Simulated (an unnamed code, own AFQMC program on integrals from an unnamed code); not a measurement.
**TiS (singlet): quantum Monte Carlo beside coupled cluster at distance Ti1–S2 = 4.401 Å, def2-SVP**

How near does AFQMC come to the top of the ladder for TiS (singlet)?

Computed with the unnamed code, Gaussian basis, and an in-house AFQMC program on its integrals; all values are calculated. Level: def2-SVP, frozen cores.

To be run: PBE (unrestricted); CCSD(T) on RHF; CCSDT(Q) on RHF; Phaseless AFQMC, CISD trial on RHF; Phaseless AFQMC, single-determinant trial on RHF; UHF; CCSD(T) on UHF; Phaseless AFQMC, CISD trial on UHF; Phaseless AFQMC, single-determinant trial on UHF.

31 further runs of the same task are left out: 1 for a known fault of the program, 22 that didn't finish, 8 set aside as unsound or not needed.

## (1) The geometry

The geometry derives from a PBE0/def2-TZVP stationary point (not a proven minimum). One bond is set to the value named and the two fragments are kept rigid.

2 atoms, charge 0, spin multiplicity 1.

Atoms are counted from 1 here; the program's logs count them from 0.

No contacts short enough for the rule that draws bonds.

## (2) PBE (unrestricted)

Contents of in.yaml:

```yaml
crystal:
  periodic: [false, false, false]
  atoms:
    - {symbol: Ti, position_ang: [0.000000, 0.000000, 0.000000]}
    - {symbol: S, position_ang: [0.000000, 0.000000, 4.401000]}
basis:
  gaussian: {orbitals: def2-SVP}
magnetization: {spin_polarized: true, initial_magnetization: 0}
hamiltonian: {xc: {name: PBE}}
output: {orbitals: {seedname: orbitals}}
```

Run with:

```sh
dft run in.yaml --threads 1 --pin off --events-out ev --progress --plain --max-ram 1382MiB
```

Standard output, cut to the lines that bear on the results:

```text
Functional definition: PBE
  name "PBE"
  cite "Perdew, Burke & Ernzerhof, Phys. Rev. Lett. 77, 3865 (1996) doi:10.1103/PhysRevLett.77.3865"
  parent pbe
[...]
585 factors; their error is unknown
[...]
mean field -33927.28497126 eV, -1246.8047259539 hartree, gradient 5.5e-6 eV, S^2 2.220569; 22 other end points of the search recorded, 0 dependent functions left out
reference -33927.28501522 eV, -1246.8047275696 hartree; 19, 19 occupied and 30, 30 virtual orbitals, 585 factors
Total energy: -33927.28501522 eV, -1246.8047275696 hartree
```

Run time: 3.7 min. Hardware: 1 thread of Intel Xeon Platinum 8175M at 2.50GHz (Skylake/Cascade Lake), shared host.

From the report: ⟨S²⟩ of the determinant 2.221 (pure singlet: 0.00). The determinant is far from a pure spin state, so its energy mixes those of several spin states (harmless only where they are near-degenerate, as at dissociation).

## (3) CCSD(T) on RHF

Contents of in.yaml:

```yaml
crystal:
  periodic: [false, false, false]
  atoms:
    - {symbol: Ti, position_ang: [0.000000, 0.000000, 0.000000]}
    - {symbol: S, position_ang: [0.000000, 0.000000, 4.401000]}
basis:
  gaussian: {orbitals: def2-SVP}
magnetization: {spin_polarized: false}
correlation: {method: ccsd_t, electrons: outside_noble_gas, hamiltonian_folder: ham}
```

Same command.

Standard output, cut to the lines that bear on the results:

```text
Functional definition: HF
  name "HF"
  cite "Fock, Z. Phys. 61, 126 (1930) doi:10.1007/BF01340294"
  parent pbe
[...]
509 factors; integrals over basis functions are off by at most 2.2e-4 eV
[...]
mean field -33891.41809266 eV, -1245.4866424770 hartree, gradient 3.5e-6 eV, S^2 0.000000; 29 other end points of the search recorded, 0 dependent functions left out; unrestricted orbitals would lower it
[...]
determinant -33891.41809266 eV, -1245.4866424770 hartree, with singles and doubles -33896.60065686 eV, -1245.6770981985 hartree
determinant -33891.41622114 eV, -1245.4865736997 hartree, with singles and doubles -33896.56913407 eV, -1245.6759397573 hartree
determinant -33891.40282100 eV, -1245.4860812539 hartree, with singles and doubles -33896.58097729 eV, -1245.6763749876 hartree
determinant -33891.38959468 eV, -1245.4855951957 hartree, with singles and doubles -33896.52058983 eV, -1245.6741557896 hartree
[...]
determinant -33891.22382978 eV, -1245.4795034479 hartree, with singles and doubles -33896.66308378 eV, -1245.6793923455 hartree
determinant -33891.20984896 eV, -1245.4789896621 hartree, with singles and doubles -33896.65136754 eV, -1245.6789617814 hartree
[...]
unrestricted determinant -33895.95399938 eV, -1245.6533339745 hartree, S^2 2.0282
14 core orbitals not correlated: weight in the atoms' cores, before any rotation towards them, 1.000 or more for the frozen orbitals, at most 0.000 for the correlated occupied ones
reference -33891.41809266 eV, -1245.4866424770 hartree; 5, 5 occupied and 30, 30 virtual orbitals, 509 factors
second order -3.68417268 eV of doubles, -0.00000000 eV of singles
cycle   1  -5.46523116 eV  change    2.7e-7 eV  update   7.4e-6
[...]
cycle  17  -5.46520874 eV  change   -3.8e-7 eV  update   6.8e-7
perturbative correction -0.32557553 eV, -0.0119646799 hartree
WARN: in the space of 9 natural orbitals, full CI finds another state of this spin 2.504 eV below this run's state, or below the method's energy where it doesn't find this run's state
Total energy: -33897.20887692 eV, -1245.6994498735 hartree
```

It took 2.7 min on 1 thread of Intel Xeon Platinum 8175M at 2.50GHz (Skylake/Cascade Lake), shared host.

From the report: correlation -5.7908 eV; T1 0.026; largest double amplitude 0.47. The report marks this result as in doubt.

This run also writes the integrals to the folder ham.

## (4) CCSDT(Q) on RHF

Edit in.yaml of step 3 so:

```diff
@@ -8,2 +8,2 @@
 magnetization: {spin_polarized: false}
-correlation: {method: ccsd_t, electrons: outside_noble_gas, hamiltonian_folder: ham}
+correlation: {method: ccsdt_q, electrons: outside_noble_gas}
```

Same command.

Standard output:

```text
Functional definition: HF
  name "HF"
  cite "Fock, Z. Phys. 61, 126 (1930) doi:10.1007/BF01340294"
  parent pbe
  exchange = exact_x
  correlation = 0
826 factors; integrals over basis functions are off by at most 1.4e-7 eV
mean field evaluation 1: about -33858.7701 eV, gradient 4.1e1 eV
mean field evaluation 2: about -33858.7843 eV, gradient 4.1e1 eV
mean field evaluation 4: about -33265.4792 eV, gradient 3.1e2 eV
mean field evaluation 8: about -33890.2610 eV, gradient 1.2e1 eV
mean field evaluation 16: about -33891.4130 eV, gradient 1.3e-1 eV
mean field evaluation 32: about -33706.9675 eV, gradient 1.3e2 eV
mean field evaluation 64: about -33890.6983 eV, gradient 1.6e1 eV
mean field evaluation 96: about -33891.2598 eV, gradient 2.6e-2 eV
mean field evaluation 128: about -33891.3881 eV, gradient 3.6e-1 eV
mean field evaluation 160: about -33891.2618 eV, gradient 2.8e-6 eV
mean field evaluation 192: about -33891.4127 eV, gradient 2.0e-1 eV
mean field evaluation 224: about -33891.4151 eV, gradient 9.0e-1 eV
mean field evaluation 256: about -33891.4137 eV, gradient 1.1e0 eV
mean field evaluation 288: about -33891.3897 eV, gradient 1.2e-5 eV
mean field evaluation 320: about -33890.4417 eV, gradient 1.5e1 eV
mean field evaluation 352: about -33891.2567 eV, gradient 7.1e-1 eV
mean field evaluation 384: about -33891.2597 eV, gradient 4.7e-3 eV
mean field evaluation 416: about -33891.4029 eV, gradient 2.5e-6 eV
mean field evaluation 448: about -33891.3803 eV, gradient 5.3e-1 eV
mean field evaluation 480: about -33891.3897 eV, gradient 5.8e-4 eV
mean field evaluation 512: about -33891.2618 eV, gradient 4.2e-3 eV
mean field evaluation 544: about -33890.4183 eV, gradient 1.4e1 eV
mean field evaluation 576: about -33891.2617 eV, gradient 4.5e-2 eV
mean field evaluation 608: about -33891.2374 eV, gradient 7.1e-1 eV
mean field evaluation 640: about -33891.2656 eV, gradient 1.5e-3 eV
mean field evaluation 672: about -33891.2473 eV, gradient 6.5e-1 eV
mean field evaluation 704: about -33891.2576 eV, gradient 1.8e-3 eV
mean field evaluation 736: about -33891.4025 eV, gradient 1.2e-1 eV
mean field evaluation 768: about -33891.2312 eV, gradient 1.8e0 eV
mean field evaluation 800: about -33891.3981 eV, gradient 1.3e-1 eV
mean field evaluation 832: about -33885.8358 eV, gradient 3.9e0 eV
mean field evaluation 864: about -33884.2100 eV, gradient 2.2e1 eV
mean field evaluation 896: about -33883.8340 eV, gradient 1.2e1 eV
mean field evaluation 928: about -33885.0735 eV, gradient 1.0e-2 eV
mean field evaluation 960: about -33885.0735 eV, gradient 1.3e-2 eV
mean field evaluation 992: about -33891.2618 eV, gradient 6.3e-4 eV
mean field evaluation 1024: about -33885.0111 eV, gradient 3.0e0 eV
mean field evaluation 1056: about -33891.3762 eV, gradient 7.4e-1 eV
mean field evaluation 1088: about -33891.2099 eV, gradient 8.7e-4 eV
mean field evaluation 1120: about -33891.2618 eV, gradient 6.5e-3 eV
mean field evaluation 1152: about -33888.2485 eV, gradient 2.6e1 eV
mean field evaluation 1184: about -33891.2277 eV, gradient 4.0e-2 eV
mean field evaluation 1216: about -33891.2556 eV, gradient 5.9e-3 eV
mean field evaluation 1248: about -33890.3460 eV, gradient 1.3e1 eV
mean field evaluation 1280: about -33891.3736 eV, gradient 6.3e-3 eV
mean field evaluation 1312: about -33891.2597 eV, gradient 4.7e-3 eV
mean field evaluation 1344: about -33886.7899 eV, gradient 8.0e0 eV
mean field evaluation 1376: about -33891.3505 eV, gradient 8.5e-1 eV
mean field evaluation 1408: about -33891.2239 eV, gradient 9.8e-4 eV
mean field evaluation 1440: about -33891.4029 eV, gradient 1.1e-3 eV
mean field evaluation 1472: about -33891.2099 eV, gradient 5.8e-4 eV
mean field -33891.41821050 eV, -1245.4866468074 hartree, gradient 1.5e-6 eV, S^2 0.000000; 30 other end points of the search recorded, 0 dependent functions left out; unrestricted orbitals would lower it
mean field evaluation 1504: about -33894.6363 eV, gradient 3.3e-2 eV
mean field evaluation 1536: about -33891.3807 eV, gradient 2.1e-1 eV
mean field evaluation 1568: about -33891.6637 eV, gradient 1.8e0 eV
mean field evaluation 1600: about -33894.6361 eV, gradient 2.2e-2 eV
mean field evaluation 1632: about -33894.6308 eV, gradient 1.3e-1 eV
mean field evaluation 1664: about -33894.6363 eV, gradient 3.8e-2 eV
mean field evaluation 1696: about -33894.6353 eV, gradient 2.0e-2 eV
mean field evaluation 1728: about -33895.9400 eV, gradient 2.1e-1 eV
mean field evaluation 1760: about -33895.9454 eV, gradient 2.2e-3 eV
mean field evaluation 1792: about -33893.7294 eV, gradient 5.9e-2 eV
mean field evaluation 1824: about -33890.1715 eV, gradient 1.1e0 eV
mean field evaluation 1856: about -33888.4946 eV, gradient 3.5e-1 eV
mean field evaluation 1888: about -33895.8412 eV, gradient 2.3e0 eV
mean field evaluation 1920: about -33894.5081 eV, gradient 6.2e-1 eV
mean field evaluation 1952: about -33894.6361 eV, gradient 1.3e-2 eV
mean field evaluation 1984: about -33894.6363 eV, gradient 9.3e-3 eV
mean field evaluation 2016: about -33893.3874 eV, gradient 5.3e-1 eV
mean field evaluation 2048: about -33895.1190 eV, gradient 1.2e1 eV
mean field evaluation 2080: about -33895.9541 eV, gradient 2.6e-3 eV
mean field evaluation 2112: about -33895.9322 eV, gradient 1.0e0 eV
mean field evaluation 2144: about -33895.9541 eV, gradient 6.9e-3 eV
mean field evaluation 2176: about -33893.6661 eV, gradient 1.2e1 eV
mean field evaluation 2208: about -33895.4048 eV, gradient 2.6e0 eV
mean field evaluation 2240: about -33895.9512 eV, gradient 2.8e-2 eV
mean field evaluation 2272: about -33895.9046 eV, gradient 3.1e-1 eV
determinant -33891.41821050 eV, -1245.4866468074 hartree, with singles and doubles -33896.60089796 eV, -1245.6771070589 hartree
determinant -33891.41634287 eV, -1245.4865781732 hartree, with singles and doubles -33896.56936842 eV, -1245.6759483694 hartree
determinant -33891.40293989 eV, -1245.4860856231 hartree, with singles and doubles -33896.58122132 eV, -1245.6763839554 hartree
determinant -33891.38971804 eV, -1245.4855997291 hartree, with singles and doubles -33896.52082135 eV, -1245.6741642975 hartree
determinant -33891.37360014 eV, -1245.4850074070 hartree, with singles and doubles -33896.50274628 eV, -1245.6735000511 hartree
determinant -33891.26560786 eV, -1245.4810387639 hartree, with singles and doubles -33896.57590155 eV, -1245.6761884576 hartree
determinant -33891.26178772 eV, -1245.4808983765 hartree, with singles and doubles -33896.56920215 eV, -1245.6759422592 hartree
determinant -33891.25970651 eV, -1245.4808218932 hartree, with singles and doubles -33896.57774899 eV, -1245.6762563496 hartree
determinant -33891.25758327 eV, -1245.4807438655 hartree, with singles and doubles -33896.57471822 eV, -1245.6761449710 hartree
determinant -33891.25564549 eV, -1245.4806726535 hartree, with singles and doubles -33896.57501190 eV, -1245.6761557636 hartree
determinant -33891.22727551 eV, -1245.4796300759 hartree, with singles and doubles -33896.51472402 eV, -1245.6739402250 hartree
determinant -33891.22390303 eV, -1245.4795061397 hartree, with singles and doubles -33896.51261462 eV, -1245.6738627060 hartree
determinant -33891.20993406 eV, -1245.4789927895 hartree, with singles and doubles -33896.50358785 eV, -1245.6735309780 hartree
determinant -33891.41821050 eV, -1245.4866468074 hartree, with singles and doubles -33896.88355286 eV, -1245.6874944349 hartree
determinant -33891.41634287 eV, -1245.4865781732 hartree, with no singles and doubles
determinant -33891.40293989 eV, -1245.4860856231 hartree, with singles and doubles -33896.86636127 eV, -1245.6868626553 hartree
determinant -33891.38971804 eV, -1245.4855997291 hartree, with singles and doubles -33896.77631788 eV, -1245.6835536218 hartree
determinant -33891.37360014 eV, -1245.4850074070 hartree, with singles and doubles -33896.75007973 eV, -1245.6825893875 hartree
determinant -33891.26560786 eV, -1245.4810387639 hartree, with singles and doubles -33896.77965826 eV, -1245.6836763787 hartree
determinant -33891.26178772 eV, -1245.4808983765 hartree, with singles and doubles -33896.77034116 eV, -1245.6833339816 hartree
determinant -33891.25970651 eV, -1245.4808218932 hartree, with singles and doubles -33896.77907137 eV, -1245.6836548107 hartree
determinant -33891.25758327 eV, -1245.4807438655 hartree, with singles and doubles -33896.77664004 eV, -1245.6835654609 hartree
determinant -33891.25564549 eV, -1245.4806726535 hartree, with singles and doubles -33896.77736023 eV, -1245.6835919276 hartree
Error: SIGTERM received: run cancelled behind 2297 evaluations of the mean field
```

Run time: 3.1 min. Hardware: 1 thread of Intel Xeon Platinum 8175M at 2.50GHz (Skylake/Cascade Lake), shared host.

The run was cut at its time limit; it gives no energy for the table.

## (5) Phaseless AFQMC, CISD trial on RHF

It reads the integrals that the CCSD(T) run on this determinant wrote.

Run with:

```sh
afqmc ham --method phaseless --trial cisd --walkers 60 --populations 1 --least-time 40 --time-step 0.005 --steps-per-block 50 --equilibration-blocks 40 --max-blocks 300 --target-error 0.00076 --factor-cut 1e-05 --seed 2796 --release-times 0.24,0.6,1.2,2,3,4.2 --release-step 0.04 --release-every 4 --taylor-order 6
```

Standard output:

```text
orbitals 35  electrons 5 5  factors 251 of 509
reference energy -1245.48664248 Eh
CCSD correlation -0.20084342 Eh in 59 cycles, weight of the determinant in the CISD state 0.4875
energy of the start -1245.687486 Eh
 block  time / (1/Eh)  mean weight  energy / Eh
     1     0.250  0.9991  -1245.683522
     2     0.500  0.9993  -1245.682762
     3     0.750  0.9999  -1245.683998
     4     1.000  0.9997  -1245.685518
     5     1.250  1.0000  -1245.685943
     6     1.500  0.9995  -1245.686087
     7     1.750  0.9995  -1245.687082
     8     2.000  0.9995  -1245.684612
     9     2.250  1.0013  -1245.690423
    10     2.500  0.9996  -1245.694941
    17     4.250  1.0009  -1245.693385
    25     6.250  0.9973  -1245.685278
    33     8.250  1.0000  -1245.697103
    41    10.250  1.0006  -1245.693940
    49    12.250  0.9998  -1245.691856
    57    14.250  0.9991  -1245.690084
    65    16.250  1.0005  -1245.699228
    73    18.250  0.9998  -1245.707871
    81    20.250  0.9949  -1245.669248
    89    22.250  1.0008  -1245.679782
    97    24.250  1.0008  -1245.684111
   105    26.250  0.9994  -1245.684375
   113    28.250  0.9984  -1245.678845
   121    30.250  1.0007  -1245.672991
   129    32.250  0.9997  -1245.695650
   137    34.250  1.0008  -1245.686403
   145    36.250  1.0024  -1245.694633
   153    38.250  1.0017  -1245.706129
   161    40.250  0.9987  -1245.696050
   169    42.250  1.0014  -1245.679204
   177    44.250  1.0020  -1245.729879
   185    46.250  1.0029  -1245.692839
   193    48.250  1.0041  -1245.676708
   201    50.250  0.9976  -1245.682670
   209    52.250  1.0010  -1245.692619
   217    54.250  1.0027  -1245.701810
   225    56.250  0.9974  -1245.718706
   233    58.250  0.9993  -1245.692443
   241    60.250  1.0027  -1245.700416
   249    62.250  1.0007  -1245.713400
   257    64.250  1.0020  -1245.671597
   265    66.250  0.9942  -1245.672150
   273    68.250  1.0035  -1245.670088
   281    70.250  0.9994  -1245.676577
   289    72.250  0.9998  -1245.678608
   297    74.250  1.0025  -1245.672719
   305    76.250  0.9991  -1245.666410
   313    78.250  0.9993  -1245.683091
   321    80.250  1.0019  -1245.691952
   329    82.250  1.0006  -1245.691030
   337    84.250  0.9993  -1245.674978
blocks merged  error / Eh  count
     1  0.000930  300
     2  0.001125  150
     4  0.001361  75
     8  0.001612  37
    16  0.001904  18
    32  0.002502  9
released: time / (1/Eh)  energy / Eh  error  mean overlap
  0.24  -1245.694619  0.003116  0.9977
  0.60  -1245.693955  0.003106  1.0069
  1.20  -1245.690802  0.009502  1.0031
  2.00  -1245.695716  0.021477  0.9688
  3.00  -1245.668732  0.022080  0.8630
  4.20  -1245.712019  0.021426  1.4772
energy -1245.689926 +/- 0.001904 Eh
```

Energy -33896.9497 ± 0.0518 eV. Caveats: constraint bias not in the error; error above the target; lower state. The error still grows with block length (0.0439 to 0.0681 eV), so the bar may be too small.

## (6) Phaseless AFQMC, single-determinant trial on RHF

It reads the integrals that the CCSD(T) run on this determinant wrote.

Run with:

```sh
afqmc ham --method phaseless --trial hf --walkers 120 --populations 1 --least-time 40 --time-step 0.005 --steps-per-block 20 --equilibration-blocks 160 --max-blocks 600 --target-error 0.00228 --factor-cut 1e-05 --seed 9626 --taylor-order 6
```

Standard output:

```text
orbitals 35  electrons 5 5  factors 251 of 509
reference energy -1245.48664248 Eh
CCSD correlation -0.20084342 Eh in 59 cycles, weight of the determinant in the CISD state 0.4875
energy of the start -1245.486643 Eh
 block  time / (1/Eh)  mean weight  energy / Eh
     1     0.100  1.0001  -1245.513634
     2     0.200  1.0009  -1245.537329
     3     0.300  1.0001  -1245.555112
     4     0.400  1.0008  -1245.569499
     5     0.500  1.0016  -1245.580371
     6     0.600  1.0011  -1245.591191
     7     0.700  1.0007  -1245.601585
     8     0.800  1.0010  -1245.602069
     9     0.900  1.0001  -1245.610592
    10     1.000  1.0003  -1245.616818
    20     2.000  1.0008  -1245.648680
    39     3.900  1.0007  -1245.689079
    58     5.800  1.0003  -1245.659244
    77     7.700  0.9993  -1245.684432
    96     9.600  0.9999  -1245.689895
   115    11.500  1.0012  -1245.678667
   134    13.400  0.9999  -1245.688377
   153    15.300  1.0018  -1245.724140
   172    17.200  1.0015  -1245.707477
   191    19.100  0.9993  -1245.675807
   210    21.000  1.0012  -1245.720646
   229    22.900  1.0010  -1245.700117
   248    24.800  1.0025  -1245.697844
   267    26.700  0.9972  -1245.654685
   286    28.600  1.0002  -1245.707054
   305    30.500  1.0009  -1245.695495
   324    32.400  0.9984  -1245.710066
   343    34.300  1.0003  -1245.713247
   362    36.200  0.9966  -1245.679340
   381    38.100  1.0017  -1245.675826
   400    40.000  1.0018  -1245.757180
   419    41.900  0.9992  -1245.691189
   438    43.800  1.0001  -1245.668088
   457    45.700  0.9982  -1245.722911
   476    47.600  1.0014  -1245.719570
   495    49.500  1.0003  -1245.711157
   514    51.400  1.0003  -1245.747262
   533    53.300  0.9995  -1245.729148
   552    55.200  0.9986  -1245.705796
   571    57.100  1.0002  -1245.701836
   590    59.000  1.0019  -1245.656593
   609    60.900  1.0020  -1245.771405
   628    62.800  0.9995  -1245.721854
   647    64.700  1.0026  -1245.679840
   666    66.600  0.9997  -1245.702255
   685    68.500  1.0013  -1245.707017
   704    70.400  0.9999  -1245.684417
   723    72.300  0.9995  -1245.703746
   742    74.200  1.0004  -1245.709918
blocks merged  error / Eh  count
     1  0.001225  600
     2  0.001593  300
     4  0.002029  150
     8  0.002554  75
    16  0.003172  37
    32  0.003972  18
    64  0.004601  9
energy -1245.702560 +/- 0.003972 Eh
```

Energy -33897.2935 ± 0.1081 eV. The run doesn't count as converged. Caveats: constraint bias not in the error; error not settled; error above the target; lower state.

## (7) UHF

Contents of in.yaml:

```yaml
crystal:
  periodic: [false, false, false]
  atoms:
    - {symbol: Ti, position_ang: [0.000000, 0.000000, 0.000000]}
    - {symbol: S, position_ang: [0.000000, 0.000000, 4.401000]}
basis:
  gaussian: {orbitals: def2-SVP}
magnetization: {spin_polarized: true, initial_magnetization: 0}
hamiltonian: {xc: hf}
output: {orbitals: {seedname: orbitals}}
```

Run with:

```sh
dft run in.yaml --threads 1 --pin off --events-out ev --progress --plain --max-ram 1382MiB
```

Standard output, cut to the lines that bear on the results:

```text
Functional definition: HF
  name "HF"
  cite "Fock, Z. Phys. 61, 126 (1930) doi:10.1007/BF01340294"
  parent pbe
[...]
509 factors; integrals over basis functions are off by at most 2.2e-4 eV
[...]
mean field -33895.95402135 eV, -1245.6533347818 hartree, gradient 9.2e-6 eV, S^2 2.028220; 25 other end points of the search recorded, 0 dependent functions left out
reference -33895.95402135 eV, -1245.6533347818 hartree; 19, 19 occupied and 30, 30 virtual orbitals, 509 factors
Total energy: -33895.95402135 eV, -1245.6533347818 hartree
```

Run time: 73 s. Hardware: 1 thread of Intel Xeon Platinum 8175M at 2.50GHz (Skylake/Cascade Lake), shared host.

From the report: ⟨S²⟩ of the determinant 2.028 (pure singlet: 0.00). The determinant is far from a pure spin state, so its energy mixes those of several spin states (harmless only where they are near-degenerate, as at dissociation).

[end of part 1 of 2]
